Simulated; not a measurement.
# CH4AlNOSi: one molecule under many settings, part 2 of 2

Gaussian basis; the settings change from run to run. The steps go on from the part before.

**6. BLYP/def2-SVP**

This run has D4 dispersion, the search for lower states set to off.

in.yaml reads:

```yaml
crystal:
  periodic: [false, false, false]
  atoms:
    - {symbol: O, position_ang: [-0.831068, 2.176575, -1.389775]}
    - {symbol: Al, position_ang: [-0.270005, 0.831727, -0.532160]}
    - {symbol: C, position_ang: [1.528807, 0.116067, -0.041372]}
    - {symbol: N, position_ang: [1.220097, -0.940331, 0.612104]}
    - {symbol: Si, position_ang: [-0.545943, -1.212938, 0.742007]}
    - {symbol: H, position_ang: [-1.742379, 2.409779, -1.558232]}
    - {symbol: H, position_ang: [2.590696, 0.361360, -0.169681]}
    - {symbol: H, position_ang: [-0.954004, -1.259215, 2.173950]}
    - {symbol: H, position_ang: [-0.907600, -2.529425, 0.146058]}
basis:
  gaussian: {orbitals: def2-SVP}
hamiltonian: {xc: {name: BLYP}, dispersion: d4}
scf: {lower_state_search: off}
output: {forces: true}
```

Started as:

```sh
$ dft run in.yaml --threads 2 --pin off --events-out ev --progress --plain --max-ram 4352MiB
```

The log of the run:

```text
Functional definition: BLYP
  name "BLYP"
  cite "Becke, Phys. Rev. A 38, 3098 (1988) doi:10.1103/PhysRevA.38.3098"
  cite "Lee, Yang & Parr, Phys. Rev. B 37, 785 (1988) doi:10.1103/PhysRevB.37.785"
  parameter beta = 0.0042
  parameter a = 0.04918
  parameter b = 0.132
  parameter c = 0.2533
  parameter d = 0.349
  exchange = b88_x(beta = beta)
  correlation = lyp_c(a = a, b = b, c = c, d = d)
these checks for a lower state are left out or cut short: stability, starts, cluster_reference, orbital_swaps, neighbouring_geometries, increment
1094 factors; their error is unknown
mean field evaluation 1: about -19089.8030 eV, gradient 8.3e1 eV
mean field evaluation 2: about -18984.7619 eV, gradient 2.0e2 eV
mean field evaluation 4: about -19101.0054 eV, gradient 4.1e1 eV
mean field evaluation 8: about -19104.6628 eV, gradient 2.6e-1 eV
mean field evaluation 16: about -19104.5855 eV, gradient 1.6e-3 eV
mean field -19104.58554861 eV, -702.0805693582 hartree, gradient 5.3e-6 eV, S^2 0.000000; 0 other end points of the search recorded, 0 dependent functions left out
the calculation of the forces begins
reference -19104.58590754 eV, -702.0805825485 hartree; 26, 26 occupied and 72, 72 virtual orbitals, 1094 factors
Total energy: -19105.03051256 eV, -702.0969214818 hartree
Atom 0 at    -0.831068     2.176575    -1.389775 Å, force     0.524700     0.349884    -0.207077 eV/Å
Atom 1 at    -0.270005     0.831727    -0.532160 Å, force     0.064273    -0.238922     0.153182 eV/Å
Atom 2 at     1.528807     0.116067    -0.041372 Å, force     0.164704     0.623087    -0.386232 eV/Å
Atom 3 at     1.220097    -0.940331     0.612104 Å, force     0.279458    -0.792662     0.502600 eV/Å
Atom 4 at    -0.545943    -1.212938     0.742007 Å, force    -0.629796    -0.154900     0.081956 eV/Å
Atom 5 at    -1.742379     2.409779    -1.558232 Å, force    -0.841838     0.276295    -0.193843 eV/Å
Atom 6 at     2.590696     0.361360    -0.169681 Å, force     0.562575     0.200045    -0.112143 eV/Å
Atom 7 at    -0.954004    -1.259215     2.173950 Å, force    -0.066023    -0.026405     0.248006 eV/Å
Atom 8 at    -0.907600    -2.529425     0.146058 Å, force    -0.058052    -0.236423    -0.086448 eV/Å
Dipole moment:    -0.405190     0.255069    -0.169199 e Å
Checks for a lower state left out: stability, starts, cluster_reference, orbital_swaps, neighbouring_geometries, increment
```

Wall time 1 s (2 threads of Intel Xeon at 2.60GHz, shared host).

Largest force 0.979 eV/Å, dipole 2.44 D.

**7. SPW92/def2-TZVPP**

This run has charge +1, multiplicity 2, density fitting with def2-universal-jkfit, the search for lower states set to light.

Changes to in.yaml since step 6:

```diff
@@ -13,5 +13,7 @@
 basis:
-  gaussian: {orbitals: def2-SVP}
-hamiltonian: {xc: {name: BLYP}, dispersion: d4}
-scf: {lower_state_search: off}
+  gaussian: {orbitals: def2-TZVPP, fitting: {mean_field: def2-universal-jkfit}}
+total_charge: 1
+magnetization: {spin_polarized: true, initial_magnetization: 1}
+hamiltonian: {xc: {name: SPW92}}
+scf: {lower_state_search: light}
 output: {forces: true}
```

Same command.

The log of the run:

```text
Functional definition: SPW92
  name "SPW92"
  cite "Dirac, Proc. Camb. Phil. Soc. 26, 376 (1930) doi:10.1017/S0305004100016108"
  cite "Slater, Phys. Rev. 81, 385 (1951) doi:10.1103/PhysRev.81.385"
  cite "Perdew & Wang, Phys. Rev. B 45, 13244 (1992) doi:10.1103/PhysRevB.45.13244"
  exchange = slater_x
  correlation = pw_c
557 factors; integrals over basis functions are off by at most 1.1e0 eV
mean field evaluation 1: about -18979.3722 eV, gradient 8.9e1 eV
mean field evaluation 2: about -18711.8477 eV, gradient 2.1e2 eV
mean field evaluation 4: about -19005.5636 eV, gradient 3.1e1 eV
mean field evaluation 8: about -19011.2260 eV, gradient 5.6e0 eV
mean field evaluation 16: about -19011.3765 eV, gradient 2.2e-3 eV
mean field evaluation 32: about -19008.8087 eV, gradient 4.8e0 eV
mean field -19011.37646404 eV, -698.6551986798 hartree, gradient 3.8e-5 eV, S^2 0.753458; 5 other end points of the search recorded, 0 dependent functions left out
the calculation of the forces begins
reference -19011.37650874 eV, -698.6552003225 hartree; 26, 25 occupied and 207, 208 virtual orbitals, 557 factors
Total energy: -19011.37650874 eV, -698.6552003225 hartree
Atom 0 at    -0.831068     2.176575    -1.389775 Å, force     1.290452    -1.023327     0.673730 eV/Å
Atom 1 at    -0.270005     0.831727    -0.532160 Å, force    -0.498419     0.427418    -0.281406 eV/Å
Atom 2 at     1.528807     0.116067    -0.041372 Å, force     1.392850    -1.471919     0.952352 eV/Å
Atom 3 at     1.220097    -0.940331     0.612104 Å, force    -0.540406     2.777958    -1.750172 eV/Å
Atom 4 at    -0.545943    -1.212938     0.742007 Å, force    -1.459117    -1.307808     0.784685 eV/Å
Atom 5 at    -1.742379     2.409779    -1.558232 Å, force    -0.838134     0.226556    -0.162354 eV/Å
Atom 6 at     2.590696     0.361360    -0.169681 Å, force     0.435112     0.201873    -0.115843 eV/Å
Atom 7 at    -0.954004    -1.259215     2.173950 Å, force     0.106075     0.155483     0.062307 eV/Å
Atom 8 at    -0.907600    -2.529425     0.146058 Å, force     0.111587     0.013766    -0.163300 eV/Å
Dipole moment:    -0.046727     0.039337    -0.025061 e Å
```

Wall time 4.9 s (2 threads of Intel Xeon at 2.60GHz, shared host); peak memory 0.4 GiB.

Largest force 3.327 eV/Å, ⟨S²⟩ 0.753.

**8. LC-wPBE/cc-pVTZ-DK**

Options: relativity set to none.

Changes to in.yaml since step 7:

```diff
@@ -13,7 +13,3 @@
 basis:
-  gaussian: {orbitals: def2-TZVPP, fitting: {mean_field: def2-universal-jkfit}}
-total_charge: 1
-magnetization: {spin_polarized: true, initial_magnetization: 1}
-hamiltonian: {xc: {name: SPW92}}
-scf: {lower_state_search: light}
-output: {forces: true}
+  gaussian: {orbitals: cc-pVTZ-DK}
+hamiltonian: {xc: {name: LC-wPBE}, pseudopotentials: {relativity: none}}
```

Same command.

The log of the run:

```text
Functional definition: LC-wPBE
  name "LC-wPBE"
  cite "Vydrov & Scuseria, J. Chem. Phys. 125, 234109 (2006) doi:10.1063/1.2409292"
  cite "Heyd & Scuseria, J. Chem. Phys. 120, 7274 (2004) doi:10.1063/1.1668634"
  cite "Ernzerhof & Perdew, J. Chem. Phys. 109, 3313 (1998) doi:10.1063/1.476928"
  cite "Perdew, Burke & Ernzerhof, Phys. Rev. Lett. 77, 3865 (1996) doi:10.1103/PhysRevLett.77.3865"
  parent pbe
  parameter omega = 0.4/bohr
  exchange = pbe_x_sr(omega) + exact_x_lr(omega)
  correlation = pbe_c
1289 factors; their error is unknown
420 factors; integrals over basis functions are off by at most 2.6e-5 eV
mean field evaluation 1: about -19094.7356 eV, gradient 6.6e1 eV
mean field evaluation 2: about -19092.5390 eV, gradient 7.7e1 eV
mean field evaluation 4: about -19102.5127 eV, gradient 2.8e0 eV
mean field evaluation 8: about -19102.5376 eV, gradient 1.3e-1 eV
mean field evaluation 16: about -19102.4919 eV, gradient 2.0e-4 eV
mean field -19102.49188096 eV, -702.0036284912 hartree, gradient 5.0e-5 eV, S^2 0.000000; 0 other end points of the search recorded, 0 dependent functions left out
reference -19102.49188097 eV, -702.0036284915 hartree; 26, 26 occupied and 188, 188 virtual orbitals, 1289 factors
WARN: the results are in doubt because the basis set is contracted for relativity, which is off
Total energy: -19102.49188097 eV, -702.0036284915 hartree
In doubt: the basis set is contracted for relativity, which is off
```

Wall time 3.2 s (2 threads of Intel Xeon at 2.60GHz, shared host); peak memory 0.38 GiB.

**9. wB97M-V/pcseg-2**

Set apart from the defaults: high accuracy.

Changes to in.yaml since step 8:

```diff
@@ -13,3 +13,5 @@
 basis:
-  gaussian: {orbitals: cc-pVTZ-DK}
-hamiltonian: {xc: {name: LC-wPBE}, pseudopotentials: {relativity: none}}
+  gaussian: {orbitals: pcseg-2}
+hamiltonian: {xc: {name: wB97M-V}}
+accuracy: high
+output: {forces: true}
```

The command is unchanged.

The log of the run:

```text
Functional definition: wB97M-V
  name "wB97M-V"
  cite "Mardirossian & Head-Gordon, J. Chem. Phys. 144, 214110 (2016) doi:10.1063/1.4952647"
  cite "Becke, J. Chem. Phys. 107, 8554 (1997) doi:10.1063/1.475007"
  cite "Vydrov & Van Voorhis, J. Chem. Phys. 133, 244103 (2010) doi:10.1063/1.3521275"
  # Of w^i u^j: cxij and so on, Table III.
  parameter omega = 0.3/bohr
  parameter cx = 0.15
  parameter cx01 = 1.007
  parameter cx10 = 0.259
  parameter css00 = 0.443
  parameter css04 = -1.437
  parameter css10 = -4.535
  parameter css20 = -3.390
  parameter css43 = 4.278
  parameter cos00 = 1.000
  parameter cos10 = 1.358
  parameter cos20 = 2.924
  parameter cos21 = -8.812
  parameter cos60 = -1.390
  parameter cos61 = 9.142
  parameter b = 6.0
  parameter c = 0.01
  gx(w, u) = 1 - cx + cx01*u + cx10*w
  gss(w, u) = css00 + css04*u^4 + css10*w + css20*w^2 + css43*w^4*u^3
  gos(w, u) = cos00 + cos10*w + (cos20 + cos21*u)*w^2 + (cos60 + cos61*u)*w^6
  exchange = spin_sum(e_x_unif_sr(omega)*gx(b97_w, b97_u_x)) + cx*exact_x_sr(omega) + exact_x_lr(omega)
  correlation = spin_sum(e_c_pw_mod_same_spin*gss(b97_w, b97_u_same))
      + integral(e_c_pw_mod_opposite_spin*gos(b97_w_opposite, b97_u_opposite)) + vv10(b, c)
3875 factors; integrals over basis functions are off by at most 3.0e-8 eV
506 factors; integrals over basis functions are off by at most 1.7e-9 eV
mean field evaluation 1: about -19105.1432 eV, gradient 6.8e1 eV
mean field evaluation 2: about -19101.3524 eV, gradient 8.2e1 eV
mean field evaluation 4: about -19113.8671 eV, gradient 3.6e0 eV
mean field evaluation 8: about -19114.0068 eV, gradient 4.0e-1 eV
mean field evaluation 16: about -19114.0076 eV, gradient 1.4e-4 eV
mean field -19114.00755853 eV, -702.4268218363 hartree, gradient 6.9e-8 eV, S^2 0.000000; 0 other end points of the search recorded, 0 dependent functions left out
the calculation of the forces begins
reference -19114.00756539 eV, -702.4268220886 hartree; 26, 26 occupied and 188, 188 virtual orbitals, 3875 factors
Total energy: -19114.00756539 eV, -702.4268220886 hartree
Atom 0 at    -0.831068     2.176575    -1.389775 Å, force    -0.127439    -0.022168     0.011012 eV/Å
Atom 1 at    -0.270005     0.831727    -0.532160 Å, force     0.123876    -0.115138     0.075086 eV/Å
Atom 2 at     1.528807     0.116067    -0.041372 Å, force     0.079278     0.045178    -0.026385 eV/Å
Atom 3 at     1.220097    -0.940331     0.612104 Å, force    -0.015318     0.040082    -0.024961 eV/Å
Atom 4 at    -0.545943    -1.212938     0.742007 Å, force    -0.051478    -0.137699     0.085032 eV/Å
Atom 5 at    -1.742379     2.409779    -1.558232 Å, force     0.072516     0.041321    -0.024130 eV/Å
Atom 6 at     2.590696     0.361360    -0.169681 Å, force    -0.140406    -0.030869     0.015563 eV/Å
Atom 7 at    -0.954004    -1.259215     2.173950 Å, force     0.031946     0.018077    -0.170215 eV/Å
Atom 8 at    -0.907600    -2.529425     0.146058 Å, force     0.027024     0.161217     0.059000 eV/Å
Dipole moment:    -0.457683     0.273762    -0.181879 e Å
```

It took 75 s on 2 threads of Intel Xeon at 2.60GHz, shared host; peak memory 1.7 GiB.

Largest force 0.185 eV/Å, dipole 2.71 D.

**10. All runs side by side**

| level | charge | multiplicity | geometry | functions | energy (eV) | time |
| --- | --- | --- | --- | --- | --- | --- |
| SVWN5/6-31G | 0 | 1 | scaled | 61 | -19011.787 | 1 s |
| PBE0-DH/def2-SVPD | 1 | 2 | relaxed | 143 | -19084.633 | 54 s |
| BHLYP/ANO-RCC-VTZP | 0 | 1 | relaxed | 214 | -19145.539 | 12 s |
| wB97/cc-pVTZ-DK | 0 | 1 | relaxed | 214 | -19146.255 | 8 s |
| BLYP/def2-SVP | 0 | 1 | relaxed | 98 | -19105.031 | 1 s |
| SPW92/def2-TZVPP | 1 | 2 | relaxed | 233 | -19011.377 | 4.9 s |
| LC-wPBE/cc-pVTZ-DK | 0 | 1 | relaxed | 214 | -19102.492 | 3.2 s |
| wB97M-V/pcseg-2 | 0 | 1 | relaxed | 214 | -19114.008 | 75 s |

**11. Results**

This closing draws on all 2 parts.

| quantity | value |
| --- | --- |
| runs | 8 |
| quickest | SVWN5/6-31G, 1 s |
| slowest | wB97M-V/pcseg-2, 75 s |
| spread of total energies, same state and geometry | 43.8 eV |
| dipole, same state and geometry | 2.44 to 2.71 D |

What this shows: wB97M-V/pcseg-2 took 75 times as long as SVWN5/6-31G. The jobs differ in tasks and options as well as level. Total energies at one charge and spin differ by 44 eV between levels, so only differences within one level mean anything. Some of these runs are scalar-relativistic and others not, which shifts the totals of all-electron atoms past neon by eV; core potentials, where a basis has them, take the core out of the total altogether. At the PBE0-D4/def2-TZVP geometry and in the same state, runs without warnings or point charges leave forces up to 0.98 eV/Å (BLYP/def2-SVP), against 5.3 eV/Å where the atoms were moved. At that geometry and state the dipole changes by 11 % between the lowest and highest value.
